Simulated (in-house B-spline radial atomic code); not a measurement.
**Eu⁷⁺: highest level by several methods**

Aim: see how far minus the highest orbital energy of Eu⁷⁺ stands from its tabulated ionisation energy, method by method.

Program: in-house B-spline radial atomic code version 1. Level of theory: scalar-relativistic (X2C), several functionals, spin-polarised; spherical all-electron atom at the radial basis limit. These are calculated values, not measurements, unless marked.

## 1. The system

```
element       : europium (Z = 63)
charge        : +7
electrons     : 56
configuration : [Kr] 4d10 4f5 5s2 5p3
nucleus       : Fermi, rms radius 5.112 fm
```

Outer shells as boxes (Hund's rule):

[Kr] 4d10 4f5 5s2 5p3
```
[Kr] core
4d [↑↓][↑↓][↑↓][↑↓][↑↓]
4f [↑ ][↑ ][↑ ][↑ ][↑ ][  ][  ]
5s [↑↓]
5p [↑ ][↑ ][↑ ]
```

Where spins are not typed, each open shell is filled with up spins first.

## 2. PBE

The run's settings:

```ini
Z = 63
electrons = 56.0
configuration = [Kr] 4d10 4f5 5s2 5p3
hamiltonian = x2c
method = pbe,pbe
spin_polarised = True
nucleus = fermi
rms_radius = 5.1115
mass_number = 153
atomic_mass = 152.921236789
speed_of_light = 137.035999084
```

From the run's result record (rounded, not every field):

```text
{
  "status": "converged",
  "scf [iteration, energy, orbital gradient]": [
    [1, -10791.761081, 1.27],
    [2, -10810.7098854, 1.11],
    [3, -10829.8655459, 0.209],
    [4, -10830.7195759, 0.0648],
    [5, -10830.7540703, 0.017],
    [6, -10830.7586745, 0.00969],
    [7, -10830.7603716, 0.000513],
    [8, -10830.7603782, 2.51e-05],
    [9, -10830.7603782, 8.28e-07],
    [10, -10830.7603782, 3.35e-08]
  ],
  "energy [hartree]": {"total": -10830.7603782, "kinetic": 11782.7659346, "nuclear": -26373.1404235, "coulomb": 4001.63149454, "xc": -242.01738388},
  "orbitals [hartree, bohr; first row names the columns]": [
    ["name", "occ", "eps", "<r>", "<r^2>", "<1/r>", "r_max"],
    ["1s up", 1.0, -1776.8285, 0.021613, 0.00064602, 75.184, 0.013359],
    ["1s down", 1.0, -1776.8182, 0.021612, 0.00064601, 75.184, 0.013359],
    ["2s up", 1.0, -295.04357, 0.094461, 0.010597, 17.33, 0.080427],
    ["2s down", 1.0, -295.03715, 0.094459, 0.010597, 17.33, 0.080428],
    ["2p up", 3.0, -263.75023, 0.083474, 0.008522, 15.367, 0.064681],
    ["2p down", 3.0, -263.74055, 0.083474, 0.0085218, 15.367, 0.064683],
    ["3s up", 1.0, -68.046288, 0.24928, 0.071141, 6.2129, 0.22909],
    ["3s down", 1.0, -67.962474, 0.24909, 0.071028, 6.2186, 0.22901],
    ["3p up", 3.0, -58.265029, 0.24763, 0.071169, 5.6653, 0.22442],
    ["3p down", 3.0, -58.180585, 0.24739, 0.071032, 5.6709, 0.22432],
    ["3d up", 5.0, -44.958303, 0.22608, 0.06011, 5.3277, 0.18384],
    ["3d down", 5.0, -44.8916, 0.22579, 0.059947, 5.333, 0.18373],
    ["4s up", 1.0, -16.668834, 0.56414, 0.35924, 2.5797, 0.52715],
    ["4s down", 1.0, -16.473416, 0.56403, 0.359, 2.5784, 0.52719],
    ["4p up", 3.0, -13.425337, 0.59568, 0.40345, 2.3338, 0.54925],
    ["4p down", 3.0, -13.230333, 0.59534, 0.40283, 2.3334, 0.54924],
    ["4d up", 5.0, -8.8494695, 0.64579, 0.48263, 2.0511, 0.57104],
    ["4d down", 5.0, -8.650964, 0.6447, 0.48076, 2.0527, 0.57087],
    ["4f up", 5.0, -3.8803276, 0.78311, 0.74944, 1.5932, 0.57239],
    ["5s up", 1.0, -5.0711768, 1.2617, 1.7736, 1.0711, 1.1798],
    ["5s down", 1.0, -4.8372, 1.2707, 1.802, 1.0642, 1.1801],
    ["5p up", 3.0, -4.1493689, 1.3934, 2.1686, 0.9488, 1.2945]
  ],
  "sum_r [bohr^k]": {"-1": 429.5981, "1": 26.75758, "2": 23.02533},
  "radius_at_0.001 [bohr]": 2.758,
  "radius_enclosing [bohr]": {"0.5": 0.3444, "0.9": 1.047, "0.99": 1.886},
  "slater [hartree]": {
    "F0(4f up,4f up)": 1.169,
    "F2(4f up,4f up)": 0.56804,
    "F4(4f up,4f up)": 0.35885,
    "F6(4f up,4f up)": 0.25886,
    "F0(4f up,5p up)": 0.76708,
    "F2(4f up,5p up)": 0.27592,
    "G2(4f up,5p up)": 0.13056,
    "G4(4f up,5p up)": 0.10599,
    "F0(5p up,5p up)": 0.64435,
    "F2(5p up,5p up)": 0.3522
  }
}
```

Wall time 0.22 s (1 thread, shared host).

radius_at_0.001 is where the density falls to 0.001 electrons per bohr³.

Radial density 4πr²n(r) and radial functions P(r) = rR(r):

| r (bohr) | 4πr²n | 4f up | 5p up |
| --- | --- | --- | --- |
| 0.00201 | 15.96 | 0.0000 | 0.0043 |
| 0.00303 | 27.07 | 0.0000 | 0.0083 |
| 0.00457 | 43.24 | 0.0000 | 0.0161 |
| 0.00688 | 62.95 | 0.0000 | 0.0310 |
| 0.0104 | 80.28 | 0.0000 | 0.0583 |
| 0.0156 | 85.12 | 0.0002 | 0.1032 |
| 0.0236 | 76.33 | 0.0007 | 0.1699 |
| 0.0355 | 76.57 | 0.0030 | 0.2394 |
| 0.0535 | 102.1 | 0.0116 | 0.2544 |
| 0.0807 | 106.8 | 0.0414 | 0.1181 |
| 0.122 | 82.97 | 0.1288 | -0.1856 |
| 0.183 | 97.18 | 0.3273 | -0.3713 |
| 0.276 | 65.15 | 0.6673 | -0.0387 |
| 0.416 | 40.90 | 1.0235 | 0.5113 |
| 0.627 | 41.91 | 1.1281 | 0.2610 |
| 0.945 | 15.86 | 0.8750 | -0.6790 |
| 1.42 | 6.303 | 0.4606 | -0.9871 |
| 2.15 | 0.8744 | 0.1301 | -0.4398 |
| 3.24 | 0.01329 | 0.0145 | -0.0591 |
| 4.88 | 7.475e-06 | 0.0004 | -0.0015 |

Clear maxima of the radial density (full grid of the record): 0.016, 0.066, 0.18, 0.51 bohr.

X-ray form factor of the spherical density:

| sinθ/λ (1/Å) | f (electrons) |
| --- | --- |
| 0 | 56.000 |
| 0.1 | 54.367 |
| 0.2 | 50.135 |
| 0.3 | 44.755 |
| 0.4 | 39.461 |
| 0.6 | 30.888 |
| 0.8 | 24.807 |
| 1 | 20.610 |
| 1.4 | 15.851 |
| 1.8 | 12.769 |
| 2.5 | 8.366 |
| 4 | 4.764 |
| 6 | 2.981 |

## 3. exchange-only LDA

The settings differ from step 2 so:

```diff
@@ -4,3 +4,3 @@
 hamiltonian = x2c
-method = pbe,pbe
+method = lda,
 spin_polarised = True
```

From the record:

```text
{
  "status": "converged",
  "scf [iteration, energy, orbital gradient]": [
    [1, -10778.3317858, 1.26],
    [2, -10796.5372809, 1.13],
    [3, -10816.0774158, 0.209],
    [4, -10816.9103768, 0.0641],
    [5, -10816.9471322, 0.0166],
    [6, -10816.9513239, 0.0092],
    [7, -10816.9527914, 0.000606],
    [8, -10816.9528, 1.41e-05],
    [9, -10816.9528, 9.29e-07],
    [10, -10816.9528, 4.47e-08]
  ],
  "energy [hartree]": {"total": -10816.9528, "kinetic": 11768.2392365, "nuclear": -26356.43178, "coulomb": 3999.30161074, "xc": -228.061867234},
  "orbitals [hartree, bohr; first row names the columns]": [
    ["name", "occ", "eps", "<r>"],
    ["1s up", 1.0, -1774.8483, 0.021632],
    ["1s down", 1.0, -1774.8372, 0.021632],
    ["2s up", 1.0, -294.688, 0.094537],
    ["2s down", 1.0, -294.67868, 0.094535],
    ["2p up", 3.0, -263.57628, 0.083502],
    ["2p down", 3.0, -263.56497, 0.083501],
    ["3s up", 1.0, -67.893168, 0.24962],
    ["3s down", 1.0, -67.800606, 0.24943],
    ["3p up", 3.0, -58.164733, 0.24786],
    ["3p down", 3.0, -58.072218, 0.24763],
    ["3d up", 5.0, -44.882997, 0.22621],
    ["3d down", 5.0, -44.808985, 0.22593],
    ["4s up", 1.0, -16.567577, 0.5646],
    ["4s down", 1.0, -16.358437, 0.56431],
    ["4p up", 3.0, -13.339308, 0.59617],
    ["4p down", 3.0, -13.129393, 0.59563],
    ["4d up", 5.0, -8.7801202, 0.6464],
    ["4d down", 5.0, -8.5661977, 0.64503],
    ["4f up", 5.0, -3.8273852, 0.78527],
    ["5s up", 1.0, -5.0280945, 1.2638],
    ["5s down", 1.0, -4.7723081, 1.2702],
    ["5p up", 3.0, -4.1100943, 1.3965]
  ],
  "sum_r [bohr^k]": {"-1": 429.3033, "1": 26.79088, "2": 23.10462}
}
```

Wall time 0.19 s (1 thread, shared host).

## 4. AM05

The settings differ from step 3 so:

```diff
@@ -4,3 +4,3 @@
 hamiltonian = x2c
-method = lda,
+method = am05
 spin_polarised = True
```

From the record:

```text
{
  "status": "converged",
  "scf [iteration, energy, orbital gradient]": [
    [1, -10784.2576391, 1.27],
    [2, -10802.9829647, 1.12],
    [3, -10822.336448, 0.21],
    [4, -10823.182822, 0.0655],
    [5, -10823.2199513, 0.0165],
    [6, -10823.2243569, 0.00964],
    [7, -10823.2259869, 0.000547],
    [8, -10823.2259942, 2.52e-05],
    [9, -10823.2259942, 7.93e-07],
    [10, -10823.2259942, 3.83e-08]
  ],
  "energy [hartree]": {"total": -10823.2259942, "kinetic": 11771.1542799, "nuclear": -26360.9866243, "coulomb": 4001.00740288, "xc": -234.401052721},
  "orbitals [hartree, bohr; first row names the columns]": [
    ["name", "occ", "eps", "<r>"],
    ["1s up", 1.0, -1775.0922, 0.021629],
    ["1s down", 1.0, -1775.0812, 0.021629],
    ["2s up", 1.0, -294.81049, 0.094525],
    ["2s down", 1.0, -294.80161, 0.094523],
    ["2p up", 3.0, -263.64609, 0.083505],
    ["2p down", 3.0, -263.63474, 0.083504],
    ["3s up", 1.0, -67.981886, 0.24954],
    ["3s down", 1.0, -67.893829, 0.24934],
    ["3p up", 3.0, -58.239381, 0.24781],
    ["3p down", 3.0, -58.150963, 0.24758],
    ["3d up", 5.0, -44.959741, 0.22616],
    ["3d down", 5.0, -44.889347, 0.22588],
    ["4s up", 1.0, -16.638874, 0.56444],
    ["4s down", 1.0, -16.448355, 0.56432],
    ["4p up", 3.0, -13.406239, 0.59597],
    ["4p down", 3.0, -13.215972, 0.59561],
    ["4d up", 5.0, -8.8437875, 0.64597],
    ["4d down", 5.0, -8.649411, 0.64481],
    ["4f up", 5.0, -3.8844489, 0.78276],
    ["5s up", 1.0, -5.0737436, 1.261],
    ["5s down", 1.0, -4.8381523, 1.2698],
    ["5p up", 3.0, -4.1515377, 1.3914]
  ],
  "sum_r [bohr^k]": {"-1": 429.3817, "1": 26.75475, "2": 23.00699}
}
```

Wall time 0.2 s (1 thread, shared host).

## 5. r2SCAN

The settings differ from step 4 so:

```diff
@@ -4,3 +4,3 @@
 hamiltonian = x2c
-method = am05
+method = r2scan
 spin_polarised = True
```

From the record:

```text
{
  "status": "converged",
  "scf [iteration, energy, orbital gradient]": [
    [1, -10831.0347991, 0.145],
    [2, -10831.0450278, 0.00201],
    [3, -10831.0450543, 0.000997],
    [4, -10831.045056, 0.000498],
    [5, -10831.0450565, 2.68e-05],
    [6, -10831.0450566, 5.43e-06],
    [7, -10831.0450566, 1.03e-06],
    [8, -10831.0450566, 2.64e-07]
  ],
  "energy [hartree]": {"total": -10831.0450566, "kinetic": 11782.3509274, "nuclear": -26372.4790965, "coulomb": 4001.41387628, "xc": -242.33076375},
  "orbitals [hartree, bohr; first row names the columns]": [
    ["name", "occ", "eps", "<r>"],
    ["1s up", 1.0, -1779.4329, 0.021616],
    ["1s down", 1.0, -1779.4168, 0.021616],
    ["2s up", 1.0, -296.23724, 0.094437],
    ["2s down", 1.0, -296.23486, 0.094435],
    ["2p up", 3.0, -264.68353, 0.08349],
    ["2p down", 3.0, -264.67285, 0.08349],
    ["3s up", 1.0, -68.611602, 0.24889],
    ["3s down", 1.0, -68.508477, 0.24866],
    ["3p up", 3.0, -58.697017, 0.24739],
    ["3p down", 3.0, -58.59096, 0.24711],
    ["3d up", 5.0, -45.216205, 0.22613],
    ["3d down", 5.0, -45.13039, 0.22578],
    ["4s up", 1.0, -16.947156, 0.56427],
    ["4s down", 1.0, -16.695895, 0.56465],
    ["4p up", 3.0, -13.641493, 0.59565],
    ["4p down", 3.0, -13.390824, 0.59574],
    ["4d up", 5.0, -8.9638331, 0.64604],
    ["4d down", 5.0, -8.7060837, 0.64516],
    ["4f up", 5.0, -3.8898564, 0.78188],
    ["5s up", 1.0, -5.136474, 1.2642],
    ["5s down", 1.0, -4.8199194, 1.2756],
    ["5p up", 3.0, -4.1893644, 1.3903]
  ],
  "sum_r [bohr^k]": {"-1": 429.5813, "1": 26.75278, "2": 23.00019}
}
```

It took 0.28 s on 1 thread, shared host.

Meta-GGA runs start from a PBE run whose iterations are not counted.

## 6. Hartree-Fock

The settings differ from step 5 so:

```diff
@@ -4,3 +4,3 @@
 hamiltonian = x2c
-method = r2scan
+method = hf
 spin_polarised = True
```

From the record:

```text
{
  "status": "converged",
  "scf [iteration, energy, orbital gradient]": [
    [1, -10788.4096646, 1.29],
    [2, -10814.3945523, 0.939],
    [3, -10826.4480324, 0.225],
    [4, -10827.3870823, 0.0867],
    [5, -10827.4442587, 0.0332],
    [6, -10827.4598289, 0.00455],
    [7, -10827.4600889, 0.000829],
    [8, -10827.4600955, 0.000133],
    [9, -10827.4600956, 6.94e-06],
    [10, -10827.4600956, 7.76e-07],
    [11, -10827.4600956, 6.02e-08]
  ],
  "energy [hartree]": {"total": -10827.4600956, "kinetic": 11780.1857352, "nuclear": -26370.9819153, "coulomb": 4001.15057453, "exact_exchange": -237.814490127},
  "orbitals [hartree, bohr; first row names the columns]": [
    ["name", "occ", "eps", "<r>"],
    ["1s up", 1.0, -1795.7289, 0.021606],
    ["1s down", 1.0, -1795.7081, 0.021606],
    ["2s up", 1.0, -302.54594, 0.094357],
    ["2s down", 1.0, -302.53266, 0.094352],
    ["2p up", 3.0, -270.15561, 0.083505],
    ["2p down", 3.0, -270.13276, 0.083506],
    ["3s up", 1.0, -71.601713, 0.2484],
    ["3s down", 1.0, -71.450726, 0.24809],
    ["3p up", 3.0, -61.276048, 0.24699],
    ["3p down", 3.0, -61.099596, 0.2466],
    ["3d up", 5.0, -47.24061, 0.22588],
    ["3d down", 5.0, -47.069597, 0.22512],
    ["4s up", 1.0, -18.345147, 0.56394],
    ["4s down", 1.0, -17.952482, 0.56395],
    ["4p up", 3.0, -14.834155, 0.59505],
    ["4p down", 3.0, -14.397961, 0.59586],
    ["4d up", 5.0, -9.792844, 0.64675],
    ["4d down", 5.0, -9.2728304, 0.64522],
    ["4f up", 5.0, -4.368763, 0.77151],
    ["5s up", 1.0, -5.5495861, 1.2751],
    ["5s down", 1.0, -4.9842137, 1.2885],
    ["5p up", 3.0, -4.4376186, 1.4015]
  ],
  "sum_r [bohr^k]": {"-1": 429.5514, "1": 26.75129, "2": 23.02816}
}
```

Wall time 0.28 s (1 thread, shared host).

## 7. M06-L

The settings differ from step 6 so:

```diff
@@ -4,3 +4,3 @@
 hamiltonian = x2c
-method = hf
+method = m06l
 spin_polarised = True
```

From the record:

```text
{
  "status": "converged",
  "warnings": ["states collapsed into the nucleus by a negative tau potential were left out of the aufbau"],
  "scf [iteration, energy, orbital gradient]": [
    [1, -10830.8039607, 0.248],
    [2, -10830.8367914, 0.00551],
    [3, -10830.8369423, 0.00265],
    [4, -10830.8369559, 0.00135],
    [5, -10830.8369607, 0.000177],
    [6, -10830.8369608, 2.47e-05],
    [7, -10830.8369608, 1.5e-05],
    [8, -10830.8369608, 2.6e-05],
    [9, -10830.8369608, 3.75e-05],
    [10, -10830.8369608, 2.74e-06],
    [11, -10830.8369608, 2.25e-05],
    [12, -10830.8369608, 3.84e-06],
    [13, -10830.8369608, 3.34e-05],
    [14, -10830.8369608, 2.75e-05],
    [15, -10830.8369608, 1.98e-05],
    [16, -10830.8369608, 3.62e-05],
    [17, -10830.8369608, 3.47e-05],
    [18, -10830.8369608, 3.97e-05],
    [19, -10830.8369608, 3.97e-05],
    [20, -10830.8369608, 3.64e-05],
    [21, -10830.8369608, 1.69e-05],
    [22, -10830.83696, 0.00012],
    [23, -10830.8369608, 2.64e-05],
    [24, -10830.8369608, 3.2e-05],
    [25, -10830.8369608, 3.98e-05],
    [26, -10830.8369608, 9.54e-06],
    [27, -10830.8369608, 5.19e-06],
    [28, -10830.8369608, 3.77e-06],
    [29, -10830.8369608, 8.69e-06],
    [30, -10830.8369604, 8.7e-05],
    [31, -10830.8369607, 5.83e-05],
    [32, -10830.8369608, 3.99e-06],
    [33, -10830.8369608, 4.24e-06],
    [34, -10830.8369608, 4.72e-06],
    [35, -10830.8369608, 4.71e-06],
    [36, -10830.8369608, 4.2e-06],
    [37, -10830.8369608, 3.98e-06],
    [38, -10830.8369608, 3.56e-06],
    [39, -10830.8369608, 3e-06],
    [40, -10830.8369608, 7.97e-07],
    [41, -10830.8369608, 4.77e-08]
  ],
  "energy [hartree]": {"total": -10830.8369608, "kinetic": 11781.4231512, "nuclear": -26372.2047636, "coulomb": 4002.12411079, "xc": -242.179459221},
  "orbitals [hartree, bohr; first row names the columns]": [
    ["name", "occ", "eps", "<r>"],
    ["1s up", 1.0, -1779.3674, 0.021613],
    ["1s down", 1.0, -1779.3547, 0.021613],
    ["2s up", 1.0, -296.41057, 0.094386],
    ["2s down", 1.0, -296.40417, 0.094383],
    ["2p up", 3.0, -264.70845, 0.083493],
    ["2p down", 3.0, -264.69585, 0.083493],
    ["3s up", 1.0, -68.753167, 0.24862],
    ["3s down", 1.0, -68.648421, 0.24835],
    ["3p up", 3.0, -58.766007, 0.24728],
    ["3p down", 3.0, -58.657368, 0.24696],
    ["3d up", 5.0, -45.242184, 0.22615],
    ["3d down", 5.0, -45.153051, 0.22577],
    ["4s up", 1.0, -17.006304, 0.56357],
    ["4s down", 1.0, -16.7407, 0.56402],
    ["4p up", 3.0, -13.674115, 0.59487],
    ["4p down", 3.0, -13.412045, 0.59515],
    ["4d up", 5.0, -8.9716398, 0.64486],
    ["4d down", 5.0, -8.7071103, 0.6447],
    ["4f up", 5.0, -3.8843268, 0.77993],
    ["5s up", 1.0, -5.0818216, 1.2636],
    ["5s down", 1.0, -4.8186506, 1.2858],
    ["5p up", 3.0, -4.1435024, 1.3916]
  ],
  "sum_r [bohr^k]": {"-1": 429.5763, "1": 26.74143, "2": 22.97816}
}
```

Wall time 0.76 s (1 thread, shared host).

## 8. Results

| method | rung | total energy (hartree) | −ε highest (eV) | −ε less tabulated (eV) |
| --- | --- | --- | --- | --- |
| exchange-only LDA | LDA | -10816.9528 | 104.15 (4f up) | -15.85 |
| PBE | GGA | -10830.7604 | 105.59 (4f up) | -14.41 |
| AM05 | GGA | -10823.2260 | 105.70 (4f up) | -14.30 |
| r2SCAN | meta-GGA | -10831.0451 | 105.85 (4f up) | -14.15 |
| M06-L | meta-GGA | -10830.8370 | 105.70 (4f up) | -14.30 |
| Hartree-Fock | Hartree-Fock | -10827.4601 | 118.88 (4f up) | -1.12 |

What this shows: The tabulated ionisation energy is 120 ± 6 eV (tabulated theoretical; NIST Atomic Spectra Database). Hartree-Fock comes nearest (-1.12 eV) and exchange-only LDA is farthest (-15.85 eV, 13 %). Mean absolute error by rung: LDA 15.85 eV, GGA 14.35 eV, meta-GGA 14.23 eV, Hartree-Fock 1.12 eV. Relativistic terms that these runs lack can be as large as the gaps between close methods, so the nearest may be so by luck. PBE is off by -14.41 eV. Spin-orbit coupling is left out. Open shells are averaged (over orientations, and over spins where the run is restricted), while tables refer to the lowest levels. The semilocal levels all lie too high, since self-interaction spoils the long-range potential; for them −ε is no ionisation energy.

Members of this set that are not shown: 4 used exact exchange with fractional occupations of an open shell, which is unsound here.

What each method cost (CPU seconds, one thread, shared host; runs marked * also made radial tables):

| method | CPU time | miss (eV) |
| --- | --- | --- |
| exchange-only LDA* | 0.19 s | -15.85 |
| AM05 | 0.2 s | -14.30 |
| PBE* | 0.22 s | -14.41 |
| r2SCAN | 0.28 s | -14.15 |
| Hartree-Fock | 0.28 s | -1.12 |
| M06-L | 0.76 s | -14.30 |
